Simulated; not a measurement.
# B: from a guess to a relaxed structure, part 3 of 3

The task: take a trial cell of B to zero force and stress.

DFT PBE, scalar-relativistic, plane waves, PAW.

**5. Relaxation on the finer mesh**

The end of the coarse run is made exact in the group found at a tolerance of 0.06 Å and reduced to its primitive cell.

File input.yaml:

```yaml
crystal:
  lattice:
    - [5.3778024417, 0.0, 0.0]
    - [0.0, 3.5488215112, 0.0]
    - [0.0, 0.0, 4.1757514931]
  atoms:
    - { symbol: B, position: [0.9072726866, 0.009448693, 0.6880228216] }
    - { symbol: B, position: [0.5927273134, 0.509448693, 0.1880228216] }
    - { symbol: B, position: [0.4072726866, 0.009448693, 0.8119771784] }
    - { symbol: B, position: [0.0927273134, 0.509448693, 0.3119771784] }
    - { symbol: B, position: [0.8701901022, 0.75, 0.062944224] }
    - { symbol: B, position: [0.9072726866, 0.490551307, 0.6880228216] }
    - { symbol: B, position: [0.5927273134, 0.990551307, 0.1880228216] }
    - { symbol: B, position: [0.6298098978, 0.25, 0.562944224] }
    - { symbol: B, position: [0.3701901022, 0.75, 0.437055776] }
    - { symbol: B, position: [0.4072726866, 0.490551307, 0.8119771784] }
    - { symbol: B, position: [0.0927273134, 0.990551307, 0.3119771784] }
    - { symbol: B, position: [0.1298098978, 0.25, 0.937055776] }
basis:
  ecutwfc: 420
kpoints:
  mp_grid: { grid: [8, 10, 10] }
hamiltonian:
  xc: pbe
scf:
  occupations: { method: gaussian, width: 0.1 }
output:
  forces: true
  stress: true
  eigenvalues: true
  write_density: true
  write_potential: true
  elf: true
  volumetric_format: npy
relax:
  adjacent_minimum: "off"
  f_tol: 0.01
  max_steps: 80
  cell: { stress_tol: 0.05 }
```

On the command line:

```bash
$ dft run input.yaml --threads 1 --pin off --max-ram 2560MiB --backend cpu --events-out ev --progress --plain --runs-dir out
```

Log:

```text
Warning: RAYON_NUM_THREADS=1 ignored (pool sized by the plan → 1); use --threads N
Engine: dft, x86_64-unknown-linux-gnu
Pseudopotentials: kind: paw
Pseudopotential: B, paw, valence charge 3, recommended cutoff 420 eV (normal), B.paw
Functional definition: PBE
  parameter kappa = 0.804
  parameter beta = 0.06672455060314922
  exchange = pbe_x(kappa = kappa, mu = beta*pi^2/3)
  correlation = pbe_c(beta = beta)
Crystal: 12 atoms, lattice volume = 79.694 Å³
Basis set: ecut = 420 eV, 1543 PW (Γ), exchange–correlation on 72×48×60 points (8 copies of the dense FFT grid, shifted against one another)
Bands: 30, of which v1, the nominal top of the filled ones, is band 18 counted from 1 (17 counted from 0)
Symmetry: 8 space group operations
Space group: Pnma (ITA 62), of the structure as read, at distance tolerance 4.3e-5 Å
k-points: 180 of 800
Non-local potential: B, projectors of the file, l = 0: 2, l = 1: 2, l = 2: 1
PAW form: soft (Blöchl's): semilocal exchange-correlation on the pseudo side does not see the compensation charge
PAW one-centre angular grid: B, 110 points (default); XC on 64 Gauss nodes
Initial density: superposition of atomic densities (neutral atoms: chi_scale 0, normalization atom), corrected by the library's trained network
Initial wavefunctions: pseudopotential atomic-orbital guess
Functional: x = pbe(κ = 0.804, μ = 0.2195149727645171), c = pbe(β = 0.06672455060314922)
SCF iter   1: F=—  HF=-1866.223430 eV  |F-HF|=—  |Δ(HF+E_count)|=         —  Δρ=8.20e-3  dr2=6.17e-2  ethr=1.77e-3  ⟨swp⟩=5.5  Hψ=25338  notcnv=0  defer=162
preconditioner: auto → Kerker (q_TF=auto, 2.390 Å⁻¹)  [metal: Δε(μ)=0.010 eV  Ē_g=11.905 eV  σ=0.100 eV  W_gap=0.06  n_scr=20 (ndim 8)  ℏωp=25.0 eV  f_vac=0.000  D(μ)=1.67/eV (n_scr^D=10)]
SCF iter   2: F=—  HF=-1866.211835 eV  |F-HF|=—  |Δ(HF+E_count)|=   1.16e-2  Δρ=4.62e-3  dr2=1.89e-2  ethr=1.71e-4  ⟨swp⟩=1.0  Hψ=6840  notcnv=0  defer=337
SCF iter   3: F=—  HF=-1866.206726 eV  |F-HF|=—  |Δ(HF+E_count)|=   5.11e-3  Δρ=6.92e-4  dr2=3.98e-4  ethr=5.25e-5  ⟨swp⟩=2.4  Hψ=7492  notcnv=0  defer=337
SCF iter   4: F=—  HF=-1866.206723 eV  |F-HF|=—  |Δ(HF+E_count)|=   3.61e-6  Δρ=1.41e-4  dr2=1.21e-5  ethr=1.11e-6  ⟨swp⟩=2.0  Hψ=7572  notcnv=0  defer=337
SCF iter   5: F=—  HF=-1866.206713 eV  |F-HF|=—  |Δ(HF+E_count)|=   9.47e-6  Δρ=2.15e-5  dr2=2.89e-7  ethr=3.37e-8  ⟨swp⟩=2.3  Hψ=7610  notcnv=0  defer=337
SCF iter   6: F=-1866.206713 eV  HF=-1866.206713 eV  |F-HF|=1.39e-9  |Δ(HF+E_count)|=   2.42e-7  Δρ=2.60e-6  dr2=3.52e-9  ethr=2.78e-10  ⟨swp⟩=12.3  Hψ=35385  notcnv=0
SCF 1 converged in 6 iterations: F = -1866.206713 eV  dr2 = 3.52e-9
relax step   1: F+E_penalty+E_count = -1866.20671342 eV  Δ(F+E_penalty+E_count) = +0.000e0 eV  max|allowed force component| = 8.414e-2 eV/Å  Δτ_max = 0.0000 Å  P = -0.065 GPa  Ω = 79.694 Å³  (6 SCF iters, dr2 threshold 1.00e-7 eV, accepted)
Crystal: 12 atoms, lattice volume = 79.691 Å³
Initial density: handed on by an earlier stage of this run
Initial wavefunctions: those handed on with the density
iter 1 solved again at ethr=3.97e-7 eV; its pass at ethr=3.10e-3 eV (dr2=1.43e-4 eV) is discarded
SCF iter   1: F=—  HF=-1866.208007 eV  |F-HF|=—  |Δ(HF+E_count)|=         —  Δρ=4.61e-4  dr2=1.42e-4  ethr=3.97e-7  ⟨swp⟩=2.2  Hψ=21543  notcnv=0
preconditioner: auto → Kerker (q_TF=auto, 2.390 Å⁻¹)  [metal: Δε(μ)=0.004 eV  Ē_g=11.906 eV  σ=0.100 eV  W_gap=0.02  n_scr=20 (ndim 8)  ℏωp=25.0 eV  f_vac=0.000  D(μ)=1.68/eV (n_scr^D=10)]
SCF iter   2: F=—  HF=-1866.207962 eV  |F-HF|=—  |Δ(HF+E_count)|=   4.57e-5  Δρ=2.53e-4  dr2=3.92e-5  ethr=3.94e-7  ⟨swp⟩=1.0  Hψ=5400  notcnv=0
SCF iter   3: F=-1866.207950 eV  HF=-1866.207951 eV  |F-HF|=8.22e-8  |Δ(HF+E_count)|=   1.10e-5  Δρ=2.63e-5  dr2=4.44e-7  ethr=3.33e-9  ⟨swp⟩=9.0  Hψ=39867  notcnv=0
SCF 2 converged in 3 iterations: F = -1866.207950 eV  dr2 = 4.44e-7
relax step   2: F+E_penalty+E_count = -1866.20795044 eV  Δ(F+E_penalty+E_count) = -1.237e-3 eV  max|allowed force component| = 5.807e-2 eV/Å  Δτ_max = 0.0026 Å  P = -0.050 GPa  Ω = 79.691 Å³  energy of the carried Pulay correction = +7.441e-6 eV  (3 SCF iters, dr2 threshold 1.20e-6 eV, accepted)
Crystal: 12 atoms, lattice volume = 79.654 Å³
iter 1 solved again at ethr=1.89e-6 eV; its pass at ethr=3.10e-3 eV (dr2=6.80e-4 eV) is discarded
SCF iter   1: F=—  HF=-1866.209235 eV  |F-HF|=—  |Δ(HF+E_count)|=         —  Δρ=1.09e-3  dr2=6.88e-4  ethr=1.89e-6  ⟨swp⟩=2.5  Hψ=22360  notcnv=0
preconditioner: auto → Kerker (q_TF=auto, 2.390 Å⁻¹)  [metal: Δε(μ)=0.005 eV  Ē_g=11.910 eV  σ=0.100 eV  W_gap=0.03  n_scr=20 (ndim 8)  ℏωp=25.0 eV  f_vac=0.000  D(μ)=1.59/eV (n_scr^D=6)]
SCF iter   2: F=—  HF=-1866.209083 eV  |F-HF|=—  |Δ(HF+E_count)|=   1.52e-4  Δρ=6.20e-4  dr2=2.30e-4  ethr=1.89e-6  ⟨swp⟩=1.0  Hψ=5400  notcnv=0
SCF iter   3: F=—  HF=-1866.208990 eV  |F-HF|=—  |Δ(HF+E_count)|=   9.31e-5  Δρ=3.81e-5  dr2=7.47e-7  ethr=6.39e-7  ⟨swp⟩=2.0  Hψ=8584  notcnv=0
SCF iter   4: F=-1866.208990 eV  HF=-1866.208990 eV  |F-HF|=1.48e-8  |Δ(HF+E_count)|=   2.62e-7  Δρ=1.02e-5  dr2=6.53e-8  ethr=1.33e-9  ⟨swp⟩=10.0  Hψ=35412  notcnv=0
SCF 3 converged in 4 iterations: F = -1866.208990 eV  dr2 = 6.53e-8
relax step   3: F+E_penalty+E_count = -1866.20899018 eV  Δ(F+E_penalty+E_count) = -1.040e-3 eV  max|allowed force component| = 1.169e-2 eV/Å  Δτ_max = 0.0052 Å  P = +0.035 GPa  Ω = 79.654 Å³  energy of the carried Pulay correction = +9.661e-5 eV  (4 SCF iters, dr2 threshold 4.78e-7 eV, accepted)
Crystal: 12 atoms, lattice volume = 79.667 Å³
iter 1 solved again at ethr=1.15e-7 eV; its pass at ethr=3.10e-3 eV (dr2=4.15e-5 eV) is discarded
SCF iter   1: F=—  HF=-1866.209019 eV  |F-HF|=—  |Δ(HF+E_count)|=         —  Δρ=1.98e-4  dr2=4.16e-5  ethr=1.15e-7  ⟨swp⟩=1.4  Hψ=19020  notcnv=0
preconditioner: auto → Kerker (q_TF=auto, 2.390 Å⁻¹)  [metal: Δε(μ)=0.004 eV  Ē_g=11.909 eV  σ=0.100 eV  W_gap=0.02  n_scr=20 (ndim 8)  ℏωp=25.0 eV  f_vac=0.000  D(μ)=1.59/eV (n_scr^D=6)]
SCF iter   2: F=—  HF=-1866.208992 eV  |F-HF|=—  |Δ(HF+E_count)|=   2.68e-5  Δρ=1.09e-4  dr2=1.28e-5  ethr=1.15e-7  ⟨swp⟩=1.0  Hψ=5400  notcnv=0
SCF iter   3: F=—  HF=-1866.208988 eV  |F-HF|=—  |Δ(HF+E_count)|=   4.21e-6  Δρ=9.56e-6  dr2=8.07e-8  ethr=3.56e-8  ⟨swp⟩=2.6  Hψ=8470  notcnv=0
SCF iter   4: F=—  HF=-1866.208987 eV  |F-HF|=—  |Δ(HF+E_count)|=   1.32e-6  Δρ=3.38e-6  dr2=7.31e-9  ethr=3.55e-11  ⟨swp⟩=8.6  Hψ=30926  notcnv=0
SCF iter   5: F=-1866.208987 eV  HF=-1866.208987 eV  |F-HF|=5.48e-11  |Δ(HF+E_count)|=   1.97e-9  Δρ=4.09e-7  dr2=1.22e-10  ethr=2.03e-11  ⟨swp⟩=4.1  Hψ=24514  notcnv=0
SCF 4 converged in 5 iterations: F = -1866.208987 eV  dr2 = 1.22e-10
relax step   4: F+E_penalty+E_count = -1866.20898696 eV  Δ(F+E_penalty+E_count) = +3.226e-6 eV  max|allowed force component| = 1.484e-3 eV/Å  Δτ_max = 0.0006 Å  P = -0.033 GPa  Ω = 79.667 Å³  energy of the carried Pulay correction = +6.539e-5 eV  (5 SCF iters, dr2 threshold 1.28e-8 eV, accepted)
Crystal: 12 atoms, lattice volume = 79.651 Å³
iter 1 solved again at ethr=3.87e-9 eV; its pass at ethr=3.10e-3 eV (dr2=1.39e-6 eV) is discarded
SCF iter   1: F=—  HF=-1866.209045 eV  |F-HF|=—  |Δ(HF+E_count)|=         —  Δρ=4.27e-5  dr2=1.41e-6  ethr=3.87e-9  ⟨swp⟩=2.6  Hψ=21512  notcnv=0
preconditioner: auto → Kerker (q_TF=auto, 2.390 Å⁻¹)  [metal: Δε(μ)=0.003 eV  Ē_g=11.910 eV  σ=0.100 eV  W_gap=0.02  n_scr=20 (ndim 8)  ℏωp=25.0 eV  f_vac=0.000  D(μ)=1.59/eV (n_scr^D=6)]
SCF iter   2: F=—  HF=-1866.209028 eV  |F-HF|=—  |Δ(HF+E_count)|=   1.64e-5  Δρ=2.48e-5  dr2=4.85e-7  ethr=3.87e-9  ⟨swp⟩=1.0  Hψ=5400  notcnv=0
SCF iter   3: F=-1866.209028 eV  HF=-1866.209028 eV  |F-HF|=3.94e-10  |Δ(HF+E_count)|=   1.68e-7  Δρ=2.25e-6  dr2=3.81e-9  ethr=3.38e-11  ⟨swp⟩=6.2  Hψ=30051  notcnv=0
SCF 5 converged in 3 iterations: F = -1866.209028 eV  dr2 = 3.81e-9
relax step   5: F+E_penalty+E_count = -1866.20902794 eV  Δ(F+E_penalty+E_count) = -4.099e-5 eV  max|allowed force component| = 1.097e-3 eV/Å  Δτ_max = 0.0002 Å  P = +0.009 GPa  Ω = 79.651 Å³  energy of the carried Pulay correction = +1.024e-4 eV  (3 SCF iters, dr2 threshold 1.22e-8 eV, accepted)
Initial wavefunctions: pseudopotential atomic-orbital guess (no wavefunctions were taken with the density)
iter 1 solved again at ethr=2.14e-8 eV; its pass at ethr=3.10e-3 eV (dr2=7.72e-6 eV) is discarded
SCF iter   1: F=—  HF=-1866.208907 eV  |F-HF|=—  |Δ(HF+E_count)|=         —  Δρ=1.14e-5  dr2=1.35e-8  ethr=2.14e-8  ⟨swp⟩=3.0  Hψ=40536  notcnv=0
SCF iter   2: F=—  HF=-1866.208891 eV  |F-HF|=—  |Δ(HF+E_count)|=   1.60e-5  Δρ=6.32e-6  dr2=4.82e-9  ethr=3.76e-11  ⟨swp⟩=2.0  Hψ=8651  notcnv=0
SCF iter   3: F=-1866.208891 eV  HF=-1866.208891 eV  |F-HF|=4.82e-11  |Δ(HF+E_count)|=   1.65e-8  Δρ=4.80e-7  dr2=1.06e-10  ethr=1.00e-12  ⟨swp⟩=5.6  Hψ=28368  notcnv=0
SCF 6 converged in 3 iterations: F = -1866.208891 eV  dr2 = 1.06e-10
relax step   6: F+E_penalty+E_count = -1866.20889129 eV  Δ(F+E_penalty+E_count) = +1.366e-4 eV  max|allowed force component| = 1.083e-3 eV/Å  Δτ_max = 0.0000 Å  P = +0.007 GPa  Ω = 79.651 Å³  stress off target by 1.95e-2 GPa  SCF on the basis re-selected at this cell (its energy is not comparable with the rows above)  (3 SCF iters)
basis re-selected at this cell: Δ(F+E_penalty+E_count) = +1.366e-4 eV, ΔP = -0.002 GPa vs the last step (what re-selecting the basis moved, of the pressure what is left beyond the Pulay correction that the steps carried, after the strain that the cell walked since its last selection, with what the two solves' SCF thresholds leave and, on support functions, any second-order correction that the steps lacked; it is no measure of the basis error at this ecutwfc). This SCF's stress stands 1.95e-2 GPa from its target on what of the cell is left free (relax.cell.stress_tol is 5.00e-2 GPa) and its largest allowed force component is 1.08e-3 eV/Å (relax.f_tol is 1.00e-2 eV/Å): within both
SCF converged after 3 iterations
Free energy (F): -1866.208891 eV
Harris-Foulkes:  -1866.208891 eV  (|F-HF|=4.82e-11)
Internal energy: -1866.200947 eV  (E = F + TS)
E sigma→0 (E₀):  -1866.204919 eV
Entropy (-TS):   -0.007944 eV (-0.662 meV/atom)
Fermi energy:    10.535955 eV
--- Per-component energies (eV) ---
  E_band       = 144.746760
  E_kinetic    = 593.017683
  E_local      = -165.932583  (includes V_loc(G=0)·N_el)
  E_nonlocal   = 136.311982
  E_hartree    = 36.922152
  E_xc         = -387.718503
  E_vxc        = -460.776964  (∫ρ·V_xc dr)
  E_paw        = -942.881900  (= ΣΔE_a)
  E_vpaw       = -31.717538  (= ΣTr[D̂ρ^β])
  E_aug_tail   = -0.000033  (compensation charges beyond the density's cutoff)
  E_ewald      = -1135.919744
  E_smearing   = -0.007944  (= −TS)
  E_closure    = 0.000000  (closes the sum)
  Σ components = -1866.208891   (vs F -1866.208891, Δ=0.00e0)
--- Forces (eV/Å), atoms counted from 1 ---
  atom   1  B      0.00009684     0.00062381    -0.00035858
  atom   2  B     -0.00009684     0.00062381    -0.00035858
  atom   3  B      0.00009684     0.00062381     0.00035858
  atom   4  B     -0.00009684     0.00062381     0.00035858
  atom   5  B      0.00108282     0.00000000    -0.00021004
  atom   6  B      0.00009684    -0.00062381    -0.00035858
  atom   7  B     -0.00009684    -0.00062381    -0.00035858
  atom   8  B     -0.00108282     0.00000000    -0.00021004
  atom   9  B      0.00108282     0.00000000     0.00021004
  atom  10  B      0.00009684    -0.00062381     0.00035858
  atom  11  B     -0.00009684    -0.00062381     0.00035858
  atom  12  B     -0.00108282     0.00000000     0.00021004
  max |Σ_I F_I| component: 1.99e-17 eV/Å
--- Stress (GPa, compression-positive) ---
        0.017077       0.000000       0.000000
        0.000000       0.019515      -0.000000
        0.000000      -0.000000      -0.014187
  P = ⅓ Tr σ = 0.0075 GPa (0.075 kbar)
--- Band table (eV; the first three rows and the last of 180) ---
  k-point 0: bands = ["-5.5665", "-2.0993", "-0.9183", "0.6572", "1.0776", "2.6170", "3.8540", "4.0855", "4.6118", "5.0162", "5.0725", "6.6502", "6.6700", "6.7126", "7.1722", "7.8411", "8.4938", "10.4167", "12.5997", "13.2831", "13.4345", "14.3786", "14.9728", "16.5753", "16.6291", "16.6624", "17.3241", "17.8609", "18.0347", "18.0661"]
  k-point 1: bands = ["-5.4992", "-2.0362", "-0.8546", "-0.2793", "1.8799", "2.8149", "2.9969", "4.4889", "4.5896", "4.6616", "5.5339", "6.5595", "6.5660", "7.1090", "7.3104", "7.9020", "8.5302", "10.2281", "12.5143", "13.2216", "13.6797", "14.1407", "15.1593", "16.3277", "16.6790", "17.0439", "17.1575", "17.7712", "17.9234", "18.0958"]
  k-point 2: bands = ["-5.2977", "-1.8530", "-1.3327", "-0.6671", "2.0195", "2.2445", "3.3226", "4.2607", "4.5497", "4.8096", "6.0628", "6.5495", "6.7288", "6.9145", "8.0893", "8.1350", "8.6344", "9.8667", "12.3102", "13.1232", "13.3145", "14.6836", "15.3755", "16.0063", "16.5352", "16.9256", "17.2335", "17.7451", "17.8696", "18.2650"]
  k-point 179: bands = ["-1.1215", "-1.1215", "-1.1215", "-1.1215", "-0.1201", "-0.1201", "-0.1201", "-0.1201", "6.3019", "6.3019", "6.3019", "6.3019", "8.1013", "8.1013", "8.1013", "8.1013", "10.8392", "10.8392", "10.8392", "10.8392", "15.2303", "15.2303", "15.2303", "15.2303", "18.2858", "18.2858", "18.2858", "18.2858", "18.7312", "18.7312"]
--- Relaxed structure (5 steps of the walk, 5 accepted, 1 SCFs on fresh bases) ---
  F+E_penalty+E_count = -1866.20889129 eV   max|allowed force component| = 1.083e-3 eV/Å   (the final SCF, on the basis selected at the relaxed cell)
  cell:  # Å, volume = 79.6513 Å³
    - [5.384765548994542, 0.0, 0.0]
    - [0.0, 3.539327343873644, 0.0]
    - [0.0, 0.0, 4.1793197580793855]
  atoms:
    - { symbol: B, position: [0.9067775190347032, 0.008858868973518324, 0.6877848998742087] }
    - { symbol: B, position: [0.5932224809652967, 0.5088588689735183, 0.1877848998742087] }
    - { symbol: B, position: [0.4067775190347032, 0.008858868973518324, 0.8122151001257916] }
    - { symbol: B, position: [0.09322248096529669, 0.5088588689735183, 0.31221510012579134] }
    - { symbol: B, position: [0.8706920821782155, 0.75, 0.06468850522020168] }
    - { symbol: B, position: [0.9067775190347032, 0.49114113102648166, 0.6877848998742087] }
    - { symbol: B, position: [0.5932224809652967, 0.9911411310264817, 0.1877848998742087] }
    - { symbol: B, position: [0.6293079178217845, 0.25, 0.5646885052202016] }
    - { symbol: B, position: [0.3706920821782155, 0.75, 0.43531149477979836] }
    - { symbol: B, position: [0.4067775190347032, 0.49114113102648166, 0.8122151001257916] }
    - { symbol: B, position: [0.09322248096529669, 0.9911411310264817, 0.31221510012579134] }
    - { symbol: B, position: [0.12930791782178452, 0.25, 0.9353114947797987] }
```

It took 87 s on 1 thread of Intel Xeon Platinum 8488C (Sapphire Rapids), shared host; peak memory 0.64 GiB.

Relaxation path:

```
step  energy from step 1 (eV/cell)  largest force component (eV/Å)  pressure (GPa)  volume (Å³)
   1                        0.0000                          0.0841           -0.06        79.69
   2                       -0.0012                          0.0581           -0.05        79.69
   3                       -0.0023                          0.0117            0.03        79.65
   4                       -0.0023                          0.0015           -0.03        79.67
   5                       -0.0023                          0.0011            0.01        79.65
   6                       -0.0022                          0.0011            0.01        79.65
```

Step 1 is the start. Step 6 repeats the geometry before it on a plane-wave basis chosen anew for that cell, so its energy need not be comparable with the rows above.

|  | before | after | change |
| --- | --- | --- | --- |
| a (Å) | 5.378 | 5.385 | +0.1 % |
| b (Å) | 3.549 | 3.539 | -0.3 % |
| c (Å) | 4.176 | 4.179 | +0.1 % |
| volume (Å³/atom) | 6.64 | 6.64 | -0.1 % |
| shortest distance (Å) | 1.707 | 1.707 | 0.0 % |
| space group (0.01 Å) | Pnma | Pnma | same |

The run keeps the 8 symmetry operations of the start, so it could not have lowered the symmetry.

Density in a lattice plane of the grid's cell (edges 5.38 and 4.18 Å, at 0.009 of the third edge), which holds B.

Values in e/Å³, 10 rows by 12 columns:
```
0.48 0.43 0.42 0.52 0.69 0.66 0.68 0.38 0.22 0.24 0.39 0.50
0.65 0.42 0.35 0.50 0.67 0.34 0.64 0.36 0.23 0.32 0.56 0.69
0.67 0.36 0.23 0.32 0.57 0.69 0.64 0.42 0.34 0.49 0.64 0.36
0.69 0.38 0.22 0.25 0.39 0.51 0.48 0.43 0.42 0.52 0.67 0.64
0.66 0.55 0.39 0.33 0.35 0.39 0.40 0.42 0.40 0.36 0.40 0.56
0.68 0.65 0.65 0.48 0.37 0.39 0.47 0.53 0.42 0.26 0.23 0.38
0.65 0.37 0.63 0.47 0.31 0.38 0.62 0.70 0.58 0.32 0.22 0.35
0.62 0.70 0.57 0.32 0.22 0.35 0.62 0.35 0.66 0.47 0.32 0.38
0.46 0.52 0.42 0.25 0.22 0.37 0.67 0.66 0.67 0.48 0.38 0.39
0.39 0.42 0.39 0.35 0.39 0.55 0.65 0.55 0.38 0.33 0.35 0.38
```
Columns run along the first of these edges and rows up along the second, over one cell in 12 and 10 even steps from the bottom left corner. Atoms in the plane (fractional): B at (0.91, 0.69), B at (0.41, 0.81), B at (0.59, 0.19), B at (0.09, 0.31).

ELF in the same plane.

Values, 10 rows by 12 columns:
```
0.61 0.57 0.63 0.79 0.49 0.22 0.64 0.57 0.24 0.29 0.53 0.61
0.64 0.61 0.54 0.70 0.23 0.02 0.34 0.48 0.26 0.41 0.41 0.35
0.36 0.49 0.28 0.42 0.41 0.33 0.62 0.61 0.53 0.69 0.25 0.01
0.65 0.57 0.26 0.30 0.53 0.61 0.61 0.57 0.62 0.78 0.48 0.22
0.87 0.71 0.52 0.53 0.52 0.50 0.48 0.53 0.56 0.57 0.53 0.70
0.66 0.24 0.46 0.75 0.59 0.53 0.59 0.64 0.57 0.32 0.26 0.57
0.34 0.01 0.24 0.66 0.49 0.57 0.59 0.35 0.44 0.41 0.26 0.47
0.61 0.37 0.44 0.41 0.25 0.46 0.32 0.02 0.22 0.67 0.51 0.57
0.59 0.64 0.57 0.31 0.24 0.57 0.65 0.23 0.47 0.75 0.60 0.53
0.46 0.52 0.55 0.57 0.54 0.72 0.87 0.73 0.53 0.54 0.52 0.49
```
Columns run along the first of these edges and rows up along the second, over one cell in 12 and 10 even steps from the bottom left corner. Atoms in the plane (fractional): B at (0.91, 0.69), B at (0.41, 0.81), B at (0.59, 0.19), B at (0.09, 0.31).

Both are smooth fields of the valence electrons: close to the nuclei they are not physical.

Outside the cores ELF peaks at 0.89 on the B–B line, 0.9 Å from B; 0.87 between the atoms, 1.0 Å from B; 0.86 beside B, off the lines to its neighbours, 0.9 Å from B.

**6. What came out**

What follows sums up all 3 parts. Changes of volume or cell count from the first structure of part 1.

| quantity | value |
| --- | --- |
| symmetry at the end (tolerance 0.05 Å) | space group Pnma (No. 62) |
| conventional cell | a = 5.385 Å, b = 3.539 Å, c = 4.179 Å, α = 90.00°, β = 90.00°, γ = 90.00° |
| volume | 6.64 Å³/atom |
| energy over the standard state | +0.40 eV/atom |
| gap on the mesh | none (metal) |

**Reading.** The symmetry goes from space group Pna2_1 (No. 33) to space group Pnma (No. 62), and the volume per atom grows by 23.2 % from the first guess. It lies above the element's standard state, so it is metastable at best. No finished test with a distortion of lower symmetry is shown, so the end may be a saddle point.
